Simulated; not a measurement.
# C3H7BCl2O: one molecule under many settings

Aim: run C3H7BCl2O under a spread of inputs, and see what each costs and gives.

Computed with an electronic-structure code, Gaussian basis. Level: the settings change from run to run.

## 1. The molecule

The structure was relaxed beforehand with PBE0-D4 in a triple-zeta def2 set.

SMILES `CC(C)OB(Cl)Cl`, 14 atoms, charge 0, spin multiplicity 1.

Atoms are counted from 1 here; the program's logs count them from 0.

Bond lengths: C1–C2 1.512 Å, C1–H8 1.092 Å, C1–H9 1.092 Å, C1–H10 1.092 Å, C2–C3 1.510 Å, C2–O4 1.438 Å, C2–H11 1.094 Å, C3–H12 1.092 Å, C3–H13 1.092 Å, C3–H14 1.091 Å, O4–B5 1.329 Å, B5–Cl6 1.765 Å, B5–Cl7 1.754 Å. Angles: C2–C1–H8 110.1°, C2–C1–H9 110.3°, C2–C1–H10 110.9°, H8–C1–H9 108.5°, H8–C1–H10 108.2°, H9–C1–H10 108.7°, C1–C2–C3 113.2°, C1–C2–O4 108.7°, C1–C2–H11 109.6°, C3–C2–O4 107.1°, C3–C2–H11 109.9°, O4–C2–H11 108.1°, C2–C3–H12 110.0°, C2–C3–H13 110.5°, C2–C3–H14 110.8°, H12–C3–H13 108.5°, H12–C3–H14 108.4°, H13–C3–H14 108.5° and more.

As a file:

```xyz
14

C    -0.1162    0.1725    1.4729
C    -0.0566   -0.3548    0.0573
C     1.0895   -1.3105   -0.1737
O     0.1291    0.7526   -0.8405
B    -0.8427    1.4444   -1.4255
Cl   -2.5557    1.0790   -1.2056
Cl   -0.4003    2.7831   -2.4693
H    -0.2395   -0.6536    2.1763
H     0.8060    0.7033    1.7196
H    -0.9582    0.8557    1.5984
H    -1.0037   -0.8419   -0.1938
H     0.9837   -2.1841    0.4726
H     2.0422   -0.8259    0.0507
H     1.1094   -1.6487   -1.2108
```

## 2. PBE-QIDH/cc-pVTZ-DK

This run has multiplicity 3, high accuracy.

in.yaml

```yaml
crystal:
  periodic: [false, false, false]
  atoms:
    - {symbol: C, position_ang: [-0.116225, 0.172459, 1.472901]}
    - {symbol: C, position_ang: [-0.056578, -0.354847, 0.057349]}
    - {symbol: C, position_ang: [1.089490, -1.310495, -0.173670]}
    - {symbol: O, position_ang: [0.129127, 0.752610, -0.840496]}
    - {symbol: B, position_ang: [-0.842715, 1.444383, -1.425451]}
    - {symbol: Cl, position_ang: [-2.555713, 1.078959, -1.205634]}
    - {symbol: Cl, position_ang: [-0.400337, 2.783104, -2.469274]}
    - {symbol: H, position_ang: [-0.239477, -0.653644, 2.176258]}
    - {symbol: H, position_ang: [0.806031, 0.703287, 1.719559]}
    - {symbol: H, position_ang: [-0.958189, 0.855703, 1.598413]}
    - {symbol: H, position_ang: [-1.003698, -0.841868, -0.193752]}
    - {symbol: H, position_ang: [0.983733, -2.184119, 0.472632]}
    - {symbol: H, position_ang: [2.042203, -0.825925, 0.050690]}
    - {symbol: H, position_ang: [1.109449, -1.648708, -1.210825]}
basis:
  gaussian: {orbitals: cc-pVTZ-DK}
magnetization: {spin_polarized: true, initial_magnetization: 2}
hamiltonian: {xc: {name: PBE-QIDH}}
accuracy: high
output: {forces: true}
```

Run with:

```console
dft run in.yaml --threads 4 --pin off --events-out ev --progress --plain --max-ram 11315MiB
```

Log (excerpt; [...] marks lines left out):

```text
Functional definition: PBE-QIDH
  name "PBE-QIDH"
  cite "Brémond, Sancho-García, Pérez-Jiménez & Adamo, J. Chem. Phys. 141, 031101 (2014) doi:10.1063/1.4890314"
  cite "Perdew, Burke & Ernzerhof, Phys. Rev. Lett. 77, 3865 (1996) doi:10.1103/PhysRevLett.77.3865"
[...]
5669 factors; integrals over basis functions are off by at most 2.0e-8 eV
[...]
mean field -31040.28569888 eV, -1140.7094595724 hartree, gradient 3.1e-8 eV, S^2 2.016610; 6 other end points of the search recorded, 0 dependent functions left out
15 core orbitals not correlated: weight in the atoms' cores, before any rotation towards them, 1.000 or more for the frozen orbitals, at most 0.000 for the correlated occupied ones
reference -31040.28570019 eV, -1140.7094596207 hartree; 22, 20 occupied and 279, 281 virtual orbitals, 5669 factors
second order -37.41582886 eV of doubles, -0.00000000 eV of singles
[...]
Total energy: -31052.75764314 eV, -1141.1677950703 hartree
Relativity: scalar
Atom 0 at    -0.116225     0.172459     1.472901 Å, force    -0.062756    -0.057655     0.152177 eV/Å
Atom 1 at    -0.056578    -0.354847     0.057349 Å, force     0.173296     0.857406    -0.730260 eV/Å
Atom 2 at     1.089490    -1.310495    -0.173670 Å, force    -0.015283    -0.117905     0.038238 eV/Å
Atom 3 at     0.129127     0.752610    -0.840496 Å, force     2.441904    -2.103909     1.779021 eV/Å
Atom 4 at    -0.842715     1.444383    -1.425451 Å, force    -0.880643    -0.165359     0.118692 eV/Å
Atom 5 at    -2.555713     1.078959    -1.205634 Å, force    -0.821852     0.794651    -0.628377 eV/Å
Atom 6 at    -0.400337     2.783104    -2.469274 Å, force    -0.763160     0.768030    -0.660142 eV/Å
Atom 7 at    -0.239477    -0.653644     2.176258 Å, force     0.012849     0.106630    -0.061133 eV/Å
Atom 8 at     0.806031     0.703287     1.719559 Å, force    -0.163251    -0.089574    -0.088750 eV/Å
Atom 9 at    -0.958189     0.855703     1.598413 Å, force     0.161150    -0.082585    -0.043462 eV/Å
Atom 10 at    -1.003698    -0.841868    -0.193752 Å, force     0.084216    -0.070698     0.064564 eV/Å
Atom 11 at     0.983733    -2.184119     0.472632 Å, force     0.046352     0.108255    -0.082609 eV/Å
Atom 12 at     2.042203    -0.825925     0.050690 Å, force    -0.188172    -0.037458    -0.034730 eV/Å
Atom 13 at     1.109449    -1.648708    -1.210825 Å, force    -0.024651     0.090169     0.176773 eV/Å
Dipole moment:    -0.024371    -0.032783     0.031820 e Å
```

Wall time 3 min (4 threads of Intel Xeon 6975P-C, shared host); peak memory 4.4 GiB.

Largest force 3.682 eV/Å, dipole 0.25 D, ⟨S²⟩ 2.017.

## 3. PBEsol/x2c-TZVPPall

Set apart from the defaults: atoms shaken by 0.15 Å, a point charge of -1.00 e beside it, D3(BJ) dispersion.

in.yaml

```yaml
crystal:
  periodic: [false, false, false]
  atoms:
    - {symbol: C, position_ang: [-0.118823, 0.079487, 1.365308]}
    - {symbol: C, position_ang: [-0.183027, -0.504941, 0.045314]}
    - {symbol: C, position_ang: [1.447766, -1.305237, -0.273708]}
    - {symbol: O, position_ang: [0.207518, 0.673424, -0.679110]}
    - {symbol: B, position_ang: [-0.820299, 1.506951, -1.426802]}
    - {symbol: Cl, position_ang: [-2.532511, 0.821234, -1.235835]}
    - {symbol: Cl, position_ang: [-0.454297, 2.940117, -2.587131]}
    - {symbol: H, position_ang: [-0.330001, -0.499316, 2.041277]}
    - {symbol: H, position_ang: [0.773413, 0.629468, 1.658538]}
    - {symbol: H, position_ang: [-0.908213, 0.869190, 1.951975]}
    - {symbol: H, position_ang: [-1.050712, -1.141609, -0.392354]}
    - {symbol: H, position_ang: [0.986223, -2.296927, 0.611557]}
    - {symbol: H, position_ang: [2.118231, -1.243473, -0.028692]}
    - {symbol: H, position_ang: [0.942318, -1.584038, -0.998405]}
basis:
  gaussian: {orbitals: x2c-TZVPPall, point_charges: [{charge: -1.00, position_ang: [6.889, 0.367, -0.244]}]}
hamiltonian: {xc: {name: PBEsol}, dispersion: d3bj}
output: {forces: true}
```

Same command.

Log (excerpt; [...] marks lines left out):

```text
Functional definition: PBEsol
  name "PBEsol"
  cite "Perdew et al., Phys. Rev. Lett. 100, 136406 (2008) doi:10.1103/PhysRevLett.100.136406"
  cite "Perdew, Burke & Ernzerhof, Phys. Rev. Lett. 77, 3865 (1996) doi:10.1103/PhysRevLett.77.3865"
  parent pbesol
[...]
1868 factors; their error is unknown
[...]
mean field -30988.84805500 eV, -1138.8191610257 hartree, gradient 2.5e-5 eV, S^2 0.000000; 0 other end points of the search recorded, 0 dependent functions left out
[...]
reference -30988.84810275 eV, -1138.8191627802 hartree; 36, 36 occupied and 301, 301 virtual orbitals, 1868 factors
Total energy: -30988.99913752 eV, -1138.8247132058 hartree
Relativity: scalar
Atom 0 at    -0.118823     0.079487     1.365308 Å, force    -0.918589     7.118426    -1.580386 eV/Å
Atom 1 at    -0.183027    -0.504941     0.045314 Å, force     3.921375     1.682795    -0.724203 eV/Å
[...]
Atom 4 at    -0.820299     1.506951    -1.426802 Å, force     1.691226    -2.140825     1.086063 eV/Å
Atom 5 at    -2.532511     0.821234    -1.235835 Å, force     1.209198     1.019640    -0.456891 eV/Å
Atom 6 at    -0.454297     2.940117    -2.587131 Å, force    -0.399459    -2.064428     1.841306 eV/Å
Atom 7 at    -0.330001    -0.499316     2.041277 Å, force    -1.364905    -7.536814     7.537384 eV/Å
Atom 8 at     0.773413     0.629468     1.658538 Å, force     0.679403    -0.287113    -0.647153 eV/Å
Atom 9 at    -0.908213     0.869190     1.951975 Å, force     0.728878    -0.938394    -2.711310 eV/Å
Atom 10 at    -1.050712    -1.141609    -0.392354 Å, force     1.356377     0.944529     0.798824 eV/Å
Atom 11 at     0.986223    -2.296927     0.611557 Å, force     1.532177     1.950010    -2.382587 eV/Å
Atom 12 at     2.118231    -1.243473    -0.028692 Å, force    39.903248     5.637341    13.976542 eV/Å
Atom 13 at     0.942318    -1.584038    -0.998405 Å, force    -2.435814    -3.228346    -8.072788 eV/Å
Dipole moment:     0.234278    -0.275252     0.274773 e Å
```

Run time: 3 s. Hardware: 4 threads of Intel Xeon 6975P-C, shared host.

Largest force 42.877 eV/Å, dipole 2.18 D.

## 4. B2PLYP/cc-pVTZ

Options: atoms shaken by 0.15 Å, high accuracy.

in.yaml

```yaml
crystal:
  periodic: [false, false, false]
  atoms:
    - {symbol: C, position_ang: [-0.233045, 0.270350, 1.571395]}
    - {symbol: C, position_ang: [-0.095059, -0.533775, -0.134945]}
    - {symbol: C, position_ang: [1.006956, -1.540995, -0.414996]}
    - {symbol: O, position_ang: [0.292030, 0.456461, -0.825418]}
    - {symbol: B, position_ang: [-0.884873, 1.462085, -1.453124]}
    - {symbol: Cl, position_ang: [-2.487717, 0.804427, -1.329239]}
    - {symbol: Cl, position_ang: [-0.428910, 2.802341, -2.267039]}
    - {symbol: H, position_ang: [-0.151135, -0.570212, 1.953268]}
    - {symbol: H, position_ang: [1.001330, 0.670320, 1.681697]}
    - {symbol: H, position_ang: [-1.034315, 0.892102, 1.574354]}
    - {symbol: H, position_ang: [-1.052629, -0.589716, -0.140393]}
    - {symbol: H, position_ang: [1.268430, -2.246178, 0.335152]}
    - {symbol: H, position_ang: [2.109415, -0.580167, 0.037197]}
    - {symbol: H, position_ang: [0.961129, -1.762993, -1.243550]}
basis:
  gaussian: {orbitals: cc-pVTZ}
hamiltonian: {xc: {name: B2PLYP}}
accuracy: high
```

Same command.

Log (excerpt; [...] marks lines left out):

```text
Functional definition: B2PLYP
  name "B2PLYP"
  cite "Grimme, J. Chem. Phys. 124, 034108 (2006) doi:10.1063/1.2148954"
  cite "Becke, Phys. Rev. A 38, 3098 (1988) doi:10.1103/PhysRevA.38.3098"
  cite "Lee, Yang & Parr, Phys. Rev. B 37, 785 (1988) doi:10.1103/PhysRevB.37.785"
[...]
5645 factors; integrals over basis functions are off by at most 2.3e-8 eV
[...]
mean field -30968.77824091 eV, -1138.0816089618 hartree, gradient 4.6e-8 eV, S^2 0.000000; 0 other end points of the search recorded, 0 dependent functions left out
15 core orbitals not correlated: weight in the atoms' cores, before any rotation towards them, 1.000 or more for the frozen orbitals, at most 0.000 for the correlated occupied ones
reference -30968.77827295 eV, -1138.0816101390 hartree; 21, 21 occupied and 280, 280 virtual orbitals, 5645 factors
second order -41.95240943 eV of doubles, -0.00000000 eV of singles
Total energy: -30980.10542350 eV, -1138.4978752438 hartree
```

It took 23 s on 4 threads of Intel Xeon 6975P-C, shared host; peak memory 3.5 GiB.

## 5. BCCD(T)/6-31G*

Set apart from the defaults: atoms shaken by 0.08 Å, relativity set to scalar, correlated electrons set to all.

in.yaml

```yaml
crystal:
  periodic: [false, false, false]
  atoms:
    - {symbol: C, position_ang: [-0.160820, 0.052390, 1.575792]}
    - {symbol: C, position_ang: [-0.077023, -0.362551, 0.284068]}
    - {symbol: C, position_ang: [1.193935, -1.192166, -0.105143]}
    - {symbol: O, position_ang: [0.171338, 0.746979, -0.776819]}
    - {symbol: B, position_ang: [-0.896427, 1.394273, -1.491623]}
    - {symbol: Cl, position_ang: [-2.527407, 1.004639, -1.187738]}
    - {symbol: Cl, position_ang: [-0.386206, 2.793050, -2.555393]}
    - {symbol: H, position_ang: [-0.221548, -0.688076, 2.162676]}
    - {symbol: H, position_ang: [0.856213, 0.789568, 1.757962]}
    - {symbol: H, position_ang: [-0.782354, 0.799310, 1.594683]}
    - {symbol: H, position_ang: [-1.054367, -0.921343, -0.214048]}
    - {symbol: H, position_ang: [0.786966, -2.172131, 0.624615]}
    - {symbol: H, position_ang: [1.908154, -0.932973, 0.082057]}
    - {symbol: H, position_ang: [1.117858, -1.715685, -1.218669]}
basis:
  gaussian: {orbitals: "6-31G*"}
hamiltonian: {xc: {name: HF}, pseudopotentials: {relativity: scalar}}
correlation: {method: bccd_t, electrons: all}
```

The command is unchanged.

Log (excerpt; [...] marks lines left out):

```text
Functional definition: HF
  name "HF"
  cite "Fock, Z. Phys. 61, 126 (1930) doi:10.1007/BF01340294"
  parent pbe
[...]
1256 factors; integrals over basis functions are off by at most 1.1e-3 eV
[...]
mean field -30984.31436864 eV, -1138.6525511248 hartree, gradient 4.7e-6 eV, S^2 0.000000; 0 other end points of the search recorded, 0 dependent functions left out
reference -30984.31436864 eV, -1138.6525511248 hartree; 36, 36 occupied and 91, 91 virtual orbitals, 1256 factors
second order -26.30587976 eV of doubles, -0.00000000 eV of singles
cycle   1  -27.09191977 eV  change   -7.9e-1 eV  update   1.3e-1
[...]
cycle   9  -27.93011752 eV  change   -7.2e-5 eV  update   5.8e-5
perturbative correction -0.93822458 eV, -0.0344791175 hartree
Total energy: -31013.18271074 eV, -1139.7134431295 hartree
Relativity: scalar
```

It took 21 s on 4 threads of Intel Xeon 6975P-C, shared host; peak memory 2.2 GiB.

[end of part 1 of 2]
